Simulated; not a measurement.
# Be₂− (doublet): inputs that go wrong at distance Be1–Be2 = 2.924 Å

4 inputs are run for Be₂− (doublet) as typed; the log has to tell whether the result can be used and what must change.

Program: an electronic-structure code, Gaussian basis. Level of theory: the settings change from run to run. These are calculated values, not measurements.

10 further runs of the same task are left out: 7 that didn't finish, 3 set aside as unsound or not needed.

## (1) The geometry

The geometry derives from a PBE0/def2-TZVPD stationary point (not a proven minimum). One bond is set to the value named and the two fragments are kept rigid.

2 atoms, charge -1, spin multiplicity 2.

Atoms are counted from 1 here; the program's logs count them from 0.

No contacts short enough for the rule that draws bonds.

## (2) Input 1

in.yaml

```yaml
crystal:
  periodic: [false, false, false]
  atoms:
    - {symbol: Be, position_ang: [0.000000, 0.000000, 0.000000]}
    - {symbol: Be, position_ang: [0.000000, 0.000000, 2.924000]}
basis:
  gaussian: {orbitals: STO-3G}
total_charge: -1
magnetization: {spin_polarized: false, initial_magnetization: 1}
hamiltonian: {pseudopotentials: {relativity: none}}
correlation: {active_space: {window: {electrons: 5, orbitals: 3}, states: [{multiplicity: 2, weights: [0.5, 1, 1, 1]}], root: 2}}
scf: {lower_state_search: off}
output: {forces: true}
```

Launch:

```sh
> dft run in.yaml --threads 1 --pin off --events-out ev --progress --plain --max-ram 2393MiB
```

Output:

```text
Functional definition: HF
  name "HF"
  cite "Fock, Z. Phys. 61, 126 (1930) doi:10.1007/BF01340294"
  parent pbe
  exchange = exact_x
  correlation = 0
these checks for a lower state are left out or cut short: stability, starts, cluster_reference, orbital_swaps, neighbouring_geometries, increment
143 factors; integrals over basis functions are off by at most 4.0e-8 eV
mean field evaluation 1: about -776.8287 eV, gradient 4.0e0 eV
mean field evaluation 2: about -776.8424 eV, gradient 3.9e0 eV
mean field evaluation 4: about -777.0295 eV, gradient 9.2e-2 eV
mean field evaluation 8: about -777.0288 eV, gradient 1.1e-4 eV
mean field -777.02879547 eV, -28.5552815445 hartree, gradient 6.0e-7 eV, S^2 0.750000; 0 other end points of the search recorded, 0 dependent functions left out
reference -777.02879547 eV, -28.5552815445 hartree; 5, 4 occupied and 5, 6 virtual orbitals, 143 factors
Error: 4 states are sought, and the space of determinants holds 3 states of this symmetry and spin
```

It took 0.06 s on 1 thread of Arm Neoverse V2, shared host.

Diagnosis: The run stopped with an error. It says: «4 states are sought, and the space of determinants holds 3 states of this symmetry and spin». Cure: ask for fewer states or enlarge the space.

## (3) Input 2

in.yaml

```yaml
crystal:
  periodic: [false, false, false]
  atoms:
    - {symbol: Be, position_ang: [0.000000, 0.000000, 0.000000]}
    - {symbol: Be, position_ang: [0.000000, 0.000000, 2.924000]}
basis:
  gaussian: {orbitals: aug-cc-pVDZ, fitting: {mean_field: def2-universal-jkfit}}
total_charge: -1
magnetization: {spin_polarized: false, initial_magnetization: 1}
correlation: {active_space: {ras: {orbitals: [2, 1, 41], electrons: 6, max_holes: 2, max_particles: 2}, fixed_orbitals: true}}
scf: {lower_state_search: full}
```

Launched as before.

Output:

```text
Functional definition: HF
  name "HF"
  cite "Fock, Z. Phys. 61, 126 (1930) doi:10.1007/BF01340294"
  parent pbe
  exchange = exact_x
  correlation = 0
102 factors; integrals over basis functions are off by at most 4.7e-1 eV
mean field evaluation 1: about -791.9491 eV, gradient 5.1e0 eV
mean field evaluation 2: about -792.2949 eV, gradient 9.4e-1 eV
mean field evaluation 4: about -792.3140 eV, gradient 2.0e-3 eV
mean field evaluation 8: about -792.3140 eV, gradient 1.5e-4 eV
mean field evaluation 16: about -792.7796 eV, gradient 4.7e-1 eV
mean field evaluation 32: about -792.3140 eV, gradient 1.8e-2 eV
mean field evaluation 64: about -792.6888 eV, gradient 2.2e-2 eV
mean field evaluation 96: about -792.6760 eV, gradient 2.1e0 eV
mean field evaluation 128: about -791.9897 eV, gradient 1.1e-2 eV
mean field -792.79156596 eV, -29.1345526754 hartree, gradient 8.9e-7 eV, S^2 0.750000; 23 other end points of the search recorded, 0 dependent functions left out
reference -792.79156596 eV, -29.1345526754 hartree; 5, 4 occupied and 41, 42 virtual orbitals, 102 factors
Error: 6 electrons in 44 orbitals form no window around the highest filled level of the reference
```

Run time: 0.39 s. Hardware: 1 thread of Arm Neoverse V2, shared host.

**Diagnosis.** The run stopped with an error. The electron count of the restricted space is wrong. To mend it, count the correlated electrons again.

## (4) Input 3

in.yaml

```yaml
crystal:
  periodic: [false, false, false]
  atoms:
    - {symbol: Be, position_ang: [0.000000, 0.000000, 0.000000]}
    - {symbol: Be, position_ang: [0.000000, 0.000000, 2.924000]}
basis:
  gaussian: {orbitals: aug-cc-pVDZ, fitting: {mean_field: def2-universal-jkfit}}
total_charge: -1
magnetization: {spin_polarized: false, initial_magnetization: 1}
hamiltonian: {xc: pbe0}
correlation: {active_space: {window: {electrons: 3, orbitals: 3}}}
scf: {lower_state_search: off}
```

The command is unchanged.

Output:

```text
Error: invalid value for `correlation.active_space`: it starts from restricted Hartree–Fock orbitals; set hamiltonian.xc: hf without magnetization.spin_polarized
```

Wall time 0.03 s (1 thread of Arm Neoverse V2, shared host).

What is wrong: The run was refused. An active space is asked on a functional's orbitals. Cure: start from Hartree-Fock.

## (5) Input 4

in.yaml

```yaml
crystal:
  periodic: [false, false, false]
  atoms:
    - {symbol: Be, position_ang: [0.000000, 0.000000, 0.000000]}
    - {symbol: Be, position_ang: [0.000000, 0.000000, 2.924000]}
basis:
  gaussian: {orbitals: def2-mTZVP}
total_charge: -1
magnetization: {spin_polarized: false, initial_magnetization: 1}
correlation: {active_space: {window: {electrons: 3, orbitals: 3}, states: [{multiplicity: 2, irrep: 12, weights: [1]}]}}
```

The command is unchanged.

Output:

```text
Functional definition: HF
  name "HF"
  cite "Fock, Z. Phys. 61, 126 (1930) doi:10.1007/BF01340294"
  parent pbe
  exchange = exact_x
  correlation = 0
462 factors; integrals over basis functions are off by at most 2.4e-7 eV
mean field evaluation 1: about -791.4423 eV, gradient 4.1e0 eV
mean field evaluation 2: about -791.4559 eV, gradient 4.0e0 eV
mean field evaluation 4: about -792.4946 eV, gradient 1.8e0 eV
mean field evaluation 8: about -792.6516 eV, gradient 1.1e-1 eV
mean field evaluation 16: about -792.3692 eV, gradient 1.4e-1 eV
mean field evaluation 32: about -792.6522 eV, gradient 3.8e-2 eV
mean field evaluation 64: about -792.3330 eV, gradient 2.8e-6 eV
mean field -792.65186573 eV, -29.1294187867 hartree, gradient 6.5e-6 eV, S^2 0.750000; 9 other end points of the search recorded, 0 dependent functions left out
reference -792.65186573 eV, -29.1294187867 hartree; 5, 4 occupied and 17, 18 virtual orbitals, 462 factors
Error: the irrep 12 is not accepted for these orbitals, which take Ag, B3u, B2u, B1g, B1u, B2g, B3g, Au, or 1 to 8
```

Run time: 0.15 s. Hardware: 1 thread of Arm Neoverse V2, shared host.

What is wrong: The run stopped with an error. The symmetry label isn't in the molecule's group. Fix: name an irrep that the log lists.

## (6) Summary

```csv
input,level,ended,cause,time
1,"CASSCF(5,3)/STO-3G",stopped by an error,"4 states are sought, and the space of determinants holds 3 states of this symmetry and spin",0.06 s
2,CISD/aug-cc-pVDZ,stopped by an error,the electron count of the restricted space is wrong,0.39 s
3,"CASSCF(3,3)/aug-cc-pVDZ",refused,an active space is asked on a functional's orbitals,0.03 s
4,"CASSCF(3,3)/def2-mTZVP",stopped by an error,the symmetry label isn't in the molecule's group,0.15 s
```

3 stopped by an error, 1 refused.
